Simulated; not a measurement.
# Cl4FHMoO: a spread of methods and bases

Aim: run Cl4FHMoO under a spread of inputs, and see what each costs and gives.

The runs use an electronic-structure code, Gaussian basis; the settings change from run to run.

## 1. The relaxed structure

An earlier PBE0-D4 in a triple-zeta def2 set relaxation fixed the geometry. Mo takes a core potential in def2 sets; no spin-orbit term is included.

SMILES `[OH][Mo]([F])([Cl])([Cl])([Cl])[Cl]`, 8 atoms, charge 0, spin multiplicity 1.

Atoms are counted from 1 here; the program's logs count them from 0.

Bond lengths: O1–Mo2 1.834 Å, O1–H8 0.965 Å, Mo2–F3 1.841 Å, Mo2–Cl4 2.281 Å, Mo2–Cl5 2.327 Å, Mo2–Cl6 2.281 Å, Mo2–Cl7 2.270 Å. Angles: Mo2–O1–H8 128.2°, O1–Mo2–F3 92.3°, O1–Mo2–Cl4 93.3°, O1–Mo2–Cl5 81.8°, O1–Mo2–Cl6 93.3°, O1–Mo2–Cl7 167.1°, F3–Mo2–Cl4 86.0°, F3–Mo2–Cl5 174.0°, F3–Mo2–Cl6 86.0°, F3–Mo2–Cl7 100.7°, Cl4–Mo2–Cl5 94.3°, Cl4–Mo2–Cl6 169.7°, Cl4–Mo2–Cl7 87.6°, Cl5–Mo2–Cl6 94.3°, Cl5–Mo2–Cl7 85.3°, Cl6–Mo2–Cl7 87.6°.

Coordinates:

```mol
Cl4FHMoO
  3D, bonds by distance, orders not assigned

  8  7  0  0  0  0  0  0  0  0999 V2000
   -1.4954   -0.1948    0.4573 O   0  0
    0.2983   -0.0373    0.1105 Mo  0  0
    0.7484   -0.5702    1.8139 F   0  0
    0.5162   -2.2341   -0.4615 Cl  0  0
   -0.5017    0.6092   -1.9769 Cl  0  0
    0.4036    2.0916    0.9214 Cl  0  0
    2.3574    0.3018   -0.7826 Cl  0  0
   -2.2347   -0.0235   -0.1380 H   0  0
  1  2  8  0
  2  3  8  0
  2  4  8  0
  2  5  8  0
  2  6  8  0
  2  7  8  0
  1  8  8  0
M  END
```

## 2. PBE0-DH/def2-SVP

Set apart from the defaults: atoms shaken by 0.08 Å, finite nuclei, relativity set to scalar, the search for lower states set to light.

The input, in.yaml:

```yaml
crystal:
  periodic: [false, false, false]
  atoms:
    - {symbol: O, position_ang: [-1.599208, -0.150782, 0.462480]}
    - {symbol: Mo, position_ang: [0.228755, 0.079413, -0.043958]}
    - {symbol: F, position_ang: [0.709848, -0.544996, 1.860194]}
    - {symbol: Cl, position_ang: [0.408710, -2.261948, -0.466691]}
    - {symbol: Cl, position_ang: [-0.503328, 0.560465, -2.036482]}
    - {symbol: Cl, position_ang: [0.460347, 2.127602, 0.908422]}
    - {symbol: Cl, position_ang: [2.320922, 0.277934, -0.925432]}
    - {symbol: H, position_ang: [-2.186268, 0.041667, -0.028810]}
basis:
  gaussian: {orbitals: def2-SVP, nuclear_model: gaussian}
hamiltonian: {xc: {name: PBE0-DH}, pseudopotentials: {relativity: scalar}}
scf: {lower_state_search: light}
```

Started as:

```bash
> dft run in.yaml --threads 4 --pin off --events-out ev --progress --plain --max-ram 11315MiB
```

What it wrote:

```text
Functional definition: PBE0-DH
  name "PBE0-DH"
  cite "Brémond & Adamo, J. Chem. Phys. 135, 024106 (2011) doi:10.1063/1.3604569"
  cite "Perdew, Burke & Ernzerhof, Phys. Rev. Lett. 77, 3865 (1996) doi:10.1103/PhysRevLett.77.3865"
  parameter a = 1/2
  parameter c = 1/8
  exchange = (1 - a)*pbe_x + a*exact_x
  correlation = (1 - c)*pbe_c + c*(mp2_os + mp2_ss)
1269 factors; integrals over basis functions are off by at most 1.1e-3 eV
mean field evaluation 1: about -56801.2567 eV, gradient 8.1e1 eV
mean field evaluation 2: about -56801.6733 eV, gradient 8.1e1 eV
mean field evaluation 4: about -56805.5329 eV, gradient 7.2e1 eV
mean field evaluation 8: about -56816.3377 eV, gradient 8.5e-1 eV
mean field evaluation 16: about -56816.3657 eV, gradient 1.2e-2 eV
mean field evaluation 32: about -56778.6611 eV, gradient 8.3e1 eV
mean field evaluation 64: about -56804.8161 eV, gradient 4.0e1 eV
mean field -56816.36569276 eV, -2087.9629276932 hartree, gradient 6.3e-6 eV, S^2 0.000000; 2 other end points of the search recorded, 0 dependent functions left out
22 core orbitals not correlated: weight in the atoms' cores, before any rotation towards them, 1.000 or more for the frozen orbitals, at most 0.000 for the correlated occupied ones
reference -56816.36573109 eV, -2087.9629291018 hartree; 28, 28 occupied and 86, 86 virtual orbitals, 1269 factors
second order -50.03170198 eV of doubles, -0.00000000 eV of singles
Total energy: -56822.61969384 eV, -2088.1927579937 hartree
Relativity: scalar
```

Wall time 8 s (4 threads of Arm Neoverse V1, shared host).

## 3. r2SCAN0/def2-TZVPD

The input, in.yaml:

```yaml
crystal:
  periodic: [false, false, false]
  atoms:
    - {symbol: O, position_ang: [-1.495366, -0.194806, 0.457334]}
    - {symbol: Mo, position_ang: [0.298263, -0.037251, 0.110549]}
    - {symbol: F, position_ang: [0.748397, -0.570180, 1.813919]}
    - {symbol: Cl, position_ang: [0.516225, -2.234092, -0.461471]}
    - {symbol: Cl, position_ang: [-0.501694, 0.609239, -1.976918]}
    - {symbol: Cl, position_ang: [0.403609, 2.091629, 0.921399]}
    - {symbol: Cl, position_ang: [2.357409, 0.301840, -0.782611]}
    - {symbol: H, position_ang: [-2.234743, -0.023480, -0.138002]}
basis:
  gaussian: {orbitals: def2-TZVPD}
hamiltonian: {xc: {name: r2SCAN0}}
output: {forces: true}
```

The command is unchanged.

What it wrote:

```text
Functional definition: r2SCAN0
  name "r2SCAN0"
  cite "Bursch, Neugebauer, Ehlert & Grimme, J. Chem. Phys. 156, 134105 (2022) doi:10.1063/5.0086040"
  cite "Furness, Kaplan, Ning, Perdew & Sun, J. Phys. Chem. Lett. 11, 8208 (2020) doi:10.1021/acs.jpclett.0c02405"
  cite "Furness, Kaplan, Ning, Perdew & Sun, J. Phys. Chem. Lett. 11, 9248 (2020) doi:10.1021/acs.jpclett.0c03077"
  parent r2scan
  parameter a = 0.25
  parameter k0 = 0.174
  parameter k1 = 0.065
  parameter a1 = 4.9479
  exchange = (1 - a)*r2scan_x(k0 = k0, k1 = k1, a1 = a1) + a*exact_x
  correlation = r2scan_c
2042 factors; their error is unknown
mean field evaluation 1: about -56717.1085 eV, gradient 8.0e1 eV
mean field evaluation 2: about -56490.8846 eV, gradient 3.4e2 eV
mean field evaluation 4: about -56725.5018 eV, gradient 3.7e1 eV
mean field evaluation 8: about -56728.4618 eV, gradient 4.8e-1 eV
mean field evaluation 16: about -56728.6458 eV, gradient 6.9e-3 eV
mean field -56728.64584461 eV, -2084.7392827323 hartree, gradient 8.0e-5 eV, S^2 0.000000; 0 other end points of the search recorded, 0 dependent functions left out
the calculation of the forces begins
reference -56728.64587928 eV, -2084.7392840064 hartree; 50, 50 occupied and 263, 263 virtual orbitals, 2042 factors
Total energy: -56728.64587928 eV, -2084.7392840064 hartree
Atom 0 at    -1.495366    -0.194806     0.457334 Å, force     0.066189     0.044319    -0.132143 eV/Å
Atom 1 at     0.298263    -0.037251     0.110549 Å, force    -0.135828    -0.040918     0.114247 eV/Å
Atom 2 at     0.748397    -0.570180     1.813919 Å, force    -0.063786     0.066129    -0.210977 eV/Å
Atom 3 at     0.516225    -2.234092    -0.461471 Å, force    -0.008707     0.062461     0.041271 eV/Å
Atom 4 at    -0.501694     0.609239    -1.976918 Å, force     0.012157    -0.017007     0.054200 eV/Å
Atom 5 at     0.403609     2.091629     0.921399 Å, force    -0.004939    -0.075085    -0.002461 eV/Å
Atom 6 at     2.357409     0.301840    -0.782611 Å, force    -0.035579    -0.008783     0.025264 eV/Å
Atom 7 at    -2.234743    -0.023480    -0.138002 Å, force     0.170494    -0.031118     0.110599 eV/Å
Dipole moment:    -0.404769     0.019307    -0.092852 e Å
```

Run time: 24 s. Hardware: 4 threads of Arm Neoverse V1, shared host; peak memory 1.6 GiB.

Largest force 0.230 eV/Å, dipole 2.00 D.

## 4. PBE-QIDH/def2-TZVPD

Set apart from the defaults: charge +1, multiplicity 2.

in.yaml: that of step 3 with these lines changed.

```diff
@@ -13,3 +13,5 @@
   gaussian: {orbitals: def2-TZVPD}
-hamiltonian: {xc: {name: r2SCAN0}}
+total_charge: 1
+magnetization: {spin_polarized: true, initial_magnetization: 1}
+hamiltonian: {xc: {name: PBE-QIDH}}
 output: {forces: true}
```

The command is unchanged.

What it wrote:

```text
Functional definition: PBE-QIDH
  name "PBE-QIDH"
  cite "Brémond, Sancho-García, Pérez-Jiménez & Adamo, J. Chem. Phys. 141, 031101 (2014) doi:10.1063/1.4890314"
  cite "Perdew, Burke & Ernzerhof, Phys. Rev. Lett. 77, 3865 (1996) doi:10.1103/PhysRevLett.77.3865"
  parameter a = 3^(-1/3)
  parameter c = 1/3
  exchange = (1 - a)*pbe_x + a*exact_x
  correlation = (1 - c)*pbe_c + c*(mp2_os + mp2_ss)
2005 factors; integrals over basis functions are off by at most 1.1e-3 eV
mean field evaluation 1: about -56658.9369 eV, gradient 5.9e1 eV
mean field evaluation 2: about -56659.2998 eV, gradient 5.9e1 eV
mean field evaluation 4: about -56670.6758 eV, gradient 1.6e1 eV
mean field evaluation 8: about -56671.6039 eV, gradient 1.0e0 eV
mean field evaluation 16: about -56671.6866 eV, gradient 8.0e-2 eV
mean field evaluation 32: about -56671.6876 eV, gradient 1.9e-3 eV
mean field evaluation 64: about -56671.6744 eV, gradient 2.7e-1 eV
mean field evaluation 96: about -56671.6053 eV, gradient 5.5e-1 eV
mean field -56671.68762925 eV, -2082.6461069255 hartree, gradient 2.7e-6 eV, S^2 0.846687; 8 other end points of the search recorded, 0 dependent functions left out
22 core orbitals not correlated: weight in the atoms' cores, before any rotation towards them, 1.000 or more for the frozen orbitals, at most 0.000 for the correlated occupied ones
reference -56671.68766190 eV, -2082.6461081252 hartree; 28, 27 occupied and 263, 264 virtual orbitals, 2005 factors
second order -56.86111750 eV of doubles, -0.00000000 eV of singles
the calculation of the forces begins
mean field evaluation 128: about -56671.2104 eV, gradient 1.2e0 eV
Total energy: -56690.64136773 eV, -2083.3426439672 hartree
Atom 0 at    -1.495366    -0.194806     0.457334 Å, force     1.242018     0.033272    -0.001736 eV/Å
Atom 1 at     0.298263    -0.037251     0.110549 Å, force    -4.022664    -0.406832     0.920412 eV/Å
Atom 2 at     0.748397    -0.570180     1.813919 Å, force     0.054885     0.223156    -0.689437 eV/Å
Atom 3 at     0.516225    -2.234092    -0.461471 Å, force     0.688647     0.494985    -0.174655 eV/Å
Atom 4 at    -0.501694     0.609239    -1.976918 Å, force     0.549232    -0.199857     0.671632 eV/Å
Atom 5 at     0.403609     2.091629     0.921399 Å, force     0.710382    -0.264995    -0.417509 eV/Å
Atom 6 at     2.357409     0.301840    -0.782611 Å, force     1.088954     0.112931    -0.259315 eV/Å
Atom 7 at    -2.234743    -0.023480    -0.138002 Å, force    -0.311454     0.007339    -0.049394 eV/Å
Dipole moment:    -0.034067     0.098481    -0.305899 e Å
```

Run time: 4.1 min. Hardware: 4 threads of Arm Neoverse V1, shared host; peak memory 2.1 GiB.

Largest force 4.147 eV/Å, ⟨S²⟩ 0.847.

## 5. rPW86-PBE/def2-TZVPP

Set apart from the defaults: charge +1, multiplicity 2, atoms shaken by 0.15 Å, finite nuclei, high accuracy.

The input, in.yaml:

```yaml
crystal:
  periodic: [false, false, false]
  atoms:
    - {symbol: O, position_ang: [-1.419420, -0.193144, 0.269534]}
    - {symbol: Mo, position_ang: [0.331170, -0.166090, 0.119940]}
    - {symbol: F, position_ang: [0.815493, -0.454015, 1.825252]}
    - {symbol: Cl, position_ang: [0.287806, -2.171966, -0.262809]}
    - {symbol: Cl, position_ang: [-0.447717, 0.583303, -2.084075]}
    - {symbol: Cl, position_ang: [0.362828, 2.034385, 0.997082]}
    - {symbol: Cl, position_ang: [2.288162, 0.275204, -0.938515]}
    - {symbol: H, position_ang: [-2.147337, 0.332142, -0.124366]}
basis:
  gaussian: {orbitals: def2-TZVPP, nuclear_model: gaussian}
total_charge: 1
magnetization: {spin_polarized: true, initial_magnetization: 1}
hamiltonian: {xc: {name: rPW86-PBE}}
accuracy: high
output: {forces: true}
```

Same command.

What it wrote:

```text
Functional definition: rPW86-PBE
  name "rPW86-PBE"
  cite "Murray, Lee & Langreth, J. Chem. Theory Comput. 5, 2754 (2009) doi:10.1021/ct900365q"
  cite "Perdew, Burke & Ernzerhof, Phys. Rev. Lett. 77, 3865 (1996) doi:10.1103/PhysRevLett.77.3865"
  parent pbe
  exchange = rpw86_x
  correlation = pbe_c
5022 factors; integrals over basis functions are off by at most 5.5e-8 eV
mean field evaluation 1: about -56757.7076 eV, gradient 7.8e1 eV
mean field evaluation 2: about -56404.1323 eV, gradient 2.6e2 eV
mean field evaluation 4: about -56662.6005 eV, gradient 1.6e2 eV
mean field evaluation 8: about -56778.3891 eV, gradient 5.0e-1 eV
mean field evaluation 16: about -56778.3869 eV, gradient 2.4e-2 eV
mean field evaluation 32: about -56772.5249 eV, gradient 2.5e1 eV
mean field evaluation 64: about -56778.2190 eV, gradient 1.2e0 eV
mean field evaluation 96: about -56778.1806 eV, gradient 4.0e0 eV
mean field evaluation 128: about -56778.3060 eV, gradient 2.3e-1 eV
mean field evaluation 160: about -56778.3663 eV, gradient 1.2e0 eV
mean field -56778.38693816 eV, -2086.5672342043 hartree, gradient 6.2e-8 eV, S^2 0.755699; 10 other end points of the search recorded, 0 dependent functions left out
the calculation of the forces begins
reference -56778.38695665 eV, -2086.5672348838 hartree; 50, 49 occupied and 250, 251 virtual orbitals, 5022 factors
Total energy: -56778.38695665 eV, -2086.5672348838 hartree
Atom 0 at    -1.419420    -0.193144     0.269534 Å, force    -3.876019     0.881841     0.544092 eV/Å
Atom 1 at     0.331170    -0.166090     0.119940 Å, force     1.523051     4.190275    -0.352763 eV/Å
Atom 2 at     0.815493    -0.454015     1.825252 Å, force     0.893124    -0.855871     1.869711 eV/Å
Atom 3 at     0.287806    -2.171966    -0.262809 Å, force     0.638381    -5.762631    -1.164000 eV/Å
Atom 4 at    -0.447717     0.583303    -2.084075 Å, force     0.330433     0.234595    -0.580477 eV/Å
Atom 5 at     0.362828     2.034385     0.997082 Å, force     0.001952     1.069575    -0.141806 eV/Å
Atom 6 at     2.288162     0.275204    -0.938515 Å, force     0.579227     0.335335    -0.338869 eV/Å
Atom 7 at    -2.147337     0.332142    -0.124366 Å, force    -0.090149    -0.093118     0.164112 eV/Å
Dipole moment:    -0.418637    -0.156433    -0.279505 e Å
```

Wall time 4.8 min (4 threads of Arm Neoverse V1, shared host); peak memory 3.4 GiB.

Largest force 5.914 eV/Å, ⟨S²⟩ 0.756.

(Continued in part 2 of 2.)
